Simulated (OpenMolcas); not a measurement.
# Ni³⁺ among point charges: CASSCF and CASPT2 levels and susceptibility, part 2 of 2

Aim: the splitting of the states of Ni³⁺ in the field of 6 point charges, its lowest levels with spin-orbit coupling and its magnetic susceptibility.

OpenMolcas 26.06; ANO-RCC-VDZP, DKH2, active space 7 electrons in 5 orbitals (3d), orbitals: per spin and parity. Surroundings: 6 point charges of -2 e arranged as an octahedron (Oh), 2.21 Å from the ion. Earlier steps stand in the parts before.

## (6) CASPT2: IPEA 0.25, imaginary shift 0.1 (closed shells correlated: 3s 3p)

The input, a.inp:

```
>>> COPY JOB001 $Project.JobIph
&CASPT2
Multistate=10 1 2 3 4 5 6 7 8 9 10
NoMult
Frozen=2 3
IPEA=0.25
Imaginary=0.1
MaxIter=60
WThr=0.0 0.3 0.05
PrWF=0.5
NoMix
>>> COPY JOB002 $Project.JobIph
&CASPT2
Multistate=40 1 2 3 4 5 6 7 8 9 10 11 12 13 14 15 16 17 18 19 20 21 22
23 24 25 26 27 28 29 30 31 32 33 34 35 36 37 38 39 40
NoMult
Frozen=2 3
IPEA=0.25
Imaginary=0.1
MaxIter=60
WThr=0.0 0.3 0.05
PrWF=0.5
NoMix
```

The run is started by

```console
> OMP_NUM_THREADS=1 MOLCAS_MEM=1689 MOLCAS_PROJECT=a pymolcas a.inp > a.log
```

Output, cut to the lines that bear on the results:

```text
[...]
      Active orbitals                            5   0
[...]
      E2 (Variational):          -0.3676831853
      Total energy:           -1525.9449816583
[...]
::    CASPT2 Root  1     Total energy:  -1525.94498166
::    CASPT2 Root  2     Total energy:  -1525.94409205
[...]
::    CASPT2 Root 27     Total energy:  -1525.81272383
::    CASPT2 Root 28     Total energy:  -1525.81271541
::    CASPT2 Root 29     Total energy:  -1525.73736662
::    CASPT2 Root 30     Total energy:  -1525.73762095
```

This run: 7.4 s of run time, 1 thread, shared host.

SS-CASPT2: lowest energy less the reference's lowest, -0.3673 hartree; reference weights 0.946 to 0.954.

States without spin-orbit coupling:

```
state  degeneracy  E (cm-1)  free-ion L (%)
  4T1           3         0         F (100)
  4T2           3      2169         F (100)
  4A2           1      4813         F (100)
  4T1           3     19771         P (100)
   2E           2     19972          G (90)
  2T2           3     20157          G (99)
  2T1           3     20374          G (95)
  2A1           1     20858         G (100)
  2T1           3     24558          P (66)
  2T1           3     27458          H (97)
  2T2           3     27821          H (92)
   2E           2     28076          H (92)
   2E           2     28171          D (96)
  2T1           3     28869          H (66)
  2T2           3     28933          D (91)
  2T1           3     45438         F (100)
  2T2           3     45524         F (100)
  2A2           1     45874         F (100)
  2T2           3     70723         D (100)
   2E           2     70823         D (100)
```

With spin-orbit coupling:

```json
{"E (cm-1)": "0", "Degeneracy": "2", "Label": "Γ6", "2S+1": "4", "g": "4.84 4.84 4.84"}
{"E (cm-1)": "400", "Degeneracy": "4", "Label": "Γ8", "2S+1": "4", "g": ""}
{"E (cm-1)": "1100", "Degeneracy": "4", "Label": "Γ8", "2S+1": "4", "g": ""}
{"E (cm-1)": "1560", "Degeneracy": "2", "Label": "Γ7", "2S+1": "4", "g": "0.08 0.08 0.08"}
{"E (cm-1)": "3110", "Degeneracy": "2", "Label": "Γ6", "2S+1": "4", "g": "2.84 2.84 2.84"}
{"E (cm-1)": "3170", "Degeneracy": "4", "Label": "Γ8", "2S+1": "4", "g": ""}
{"E (cm-1)": "3570", "Degeneracy": "4", "Label": "Γ8", "2S+1": "4", "g": ""}
{"E (cm-1)": "3650", "Degeneracy": "2", "Label": "Γ7", "2S+1": "4", "g": "1.92 1.92 1.92"}
{"E (cm-1)": "6210", "Degeneracy": "4", "Label": "Γ8", "2S+1": "4", "g": ""}
{"E (cm-1)": "20370", "Degeneracy": "4", "Label": "Γ8", "2S+1": "4", "g": ""}
{"E (cm-1)": "20420", "Degeneracy": "2", "Label": "Γ7", "2S+1": "4", "g": "2.66 2.66 2.66"}
{"E (cm-1)": "20500", "Degeneracy": "4", "Label": "Γ8", "2S+1": "2", "g": ""}
{"E (cm-1)": "20700", "Degeneracy": "4", "Label": "Γ8", "2S+1": "4", "g": ""}
{"E (cm-1)": "20870", "Degeneracy": "4", "Label": "Γ8", "2S+1": "2", "g": ""}
{"E (cm-1)": "21270", "Degeneracy": "2", "Label": "Γ6", "2S+1": "2", "g": "3.28 3.28 3.28"}
{"E (cm-1)": "21390", "Degeneracy": "2", "Label": "Γ6", "2S+1": "4", "g": "2.99 2.99 2.99"}
{"E (cm-1)": "21840", "Degeneracy": "2", "Label": "Γ7", "2S+1": "2", "g": "2.59 2.59 2.59"}
{"E (cm-1)": "21850", "Degeneracy": "4", "Label": "Γ8", "2S+1": "2", "g": ""}
{"E (cm-1)": "22250", "Degeneracy": "2", "Label": "Γ6", "2S+1": "2", "g": "1.74 1.74 1.74"}
{"E (cm-1)": "25460", "Degeneracy": "4", "Label": "Γ8", "2S+1": "2", "g": ""}
{"E (cm-1)": "26320", "Degeneracy": "2", "Label": "Γ6", "2S+1": "2", "g": "1.30 1.30 1.30"}
{"E (cm-1)": "28240", "Degeneracy": "2", "Label": "Γ6", "2S+1": "2", "g": "3.56 3.56 3.56"}
{"E (cm-1)": "28370", "Degeneracy": "4", "Label": "Γ8", "2S+1": "2", "g": ""}
{"E (cm-1)": "28540", "Degeneracy": "2", "Label": "Γ7", "2S+1": "2", "g": "3.79 3.79 3.79"}
```

Powder χT (cm³ K/mol): 2.22 at 2 K, 2.25 at 5 K, 2.30 at 10 K, 2.41 at 20 K, 2.72 at 50 K, 3.23 at 100 K, 3.66 at 150 K, 3.96 at 200 K, 4.16 at 250 K, 4.29 at 300 K.

A ligand-field fit to the states below 45000 cm-1 gives 10Dq = 2311 cm-1, B = 1211 cm-1 and C = 4739 cm-1 (C/B = 3.91), with a deviation of 683 cm-1.

## (7) The methods side by side

A. CASSCF
B. SS-CASPT2, IPEA 0.25, imaginary shift 0.1 (closed shells correlated: 3s 3p)

```csv
method,ground state,first state of that spin (cm-1),first gap with spin-orbit (cm-1),χT at 300 K
A,4T1,4T2 1725,359.5,4.47
B,4T1,4T2 2169,399.4,4.29
```

## (8) What came out

This closing draws on all 2 parts.

```
                                            quantity                                                                        value
                                              method  SS-CASPT2, IPEA 0.25, imaginary shift 0.1 (closed shells correlated: 3s 3p)
                              spin-free ground state                                              4T1, 3-fold in its orbital part
first state of the same spin within the active space                                                             4T2 at 2170 cm⁻¹
                                        lowest level                                              2-fold Γ6, g = 4.84, 4.84, 4.84
                                          next level                                                                   399.4 cm⁻¹
                                         χT at 300 K                                                               4.29 cm³ K/mol
                           effective moment at 300 K                                                                      5.86 μB
```

Cost by method:

| method | time of its own steps | time with the reference |
| --- | --- | --- |
| A. CASSCF | 24 s | 24 s |
| B. SS-CASPT2, IPEA 0.25, imaginary shift 0.1, +3s 3p | 7.4 s | 31 s |

Times are of one thread on a shared host.

The spin-free ground state (4T1) comes to 100 % from free-ion F terms and keeps the highest spin of the shell. χT at 300 K is 4.29, against 1.88 cm³ K/mol for the spin alone, so orbital moment adds to it. An active space of the d shell alone favours high spin; real ions in strong fields can be low spin. A ligand-field fit to the states below 45000 cm-1 gives 10Dq = 2311 cm-1, B = 1211 cm-1 and C = 4739 cm-1 (C/B = 3.91), with a deviation of 683 cm-1. CASPT2 does not keep the components of a term degenerate, and the means are used. The field of point charges can differ much from that of real complexes. With metal d orbitals alone active, the gaps between spin states are rough; where two lie within a few thousand cm-1, their order is open. Point charges carry no covalency, so the field is a model and not that of real ligands.

Of two timed runs behind this, the shorter took 7.4 s of wall time and the longer 24 s, on one thread (processor not recorded).
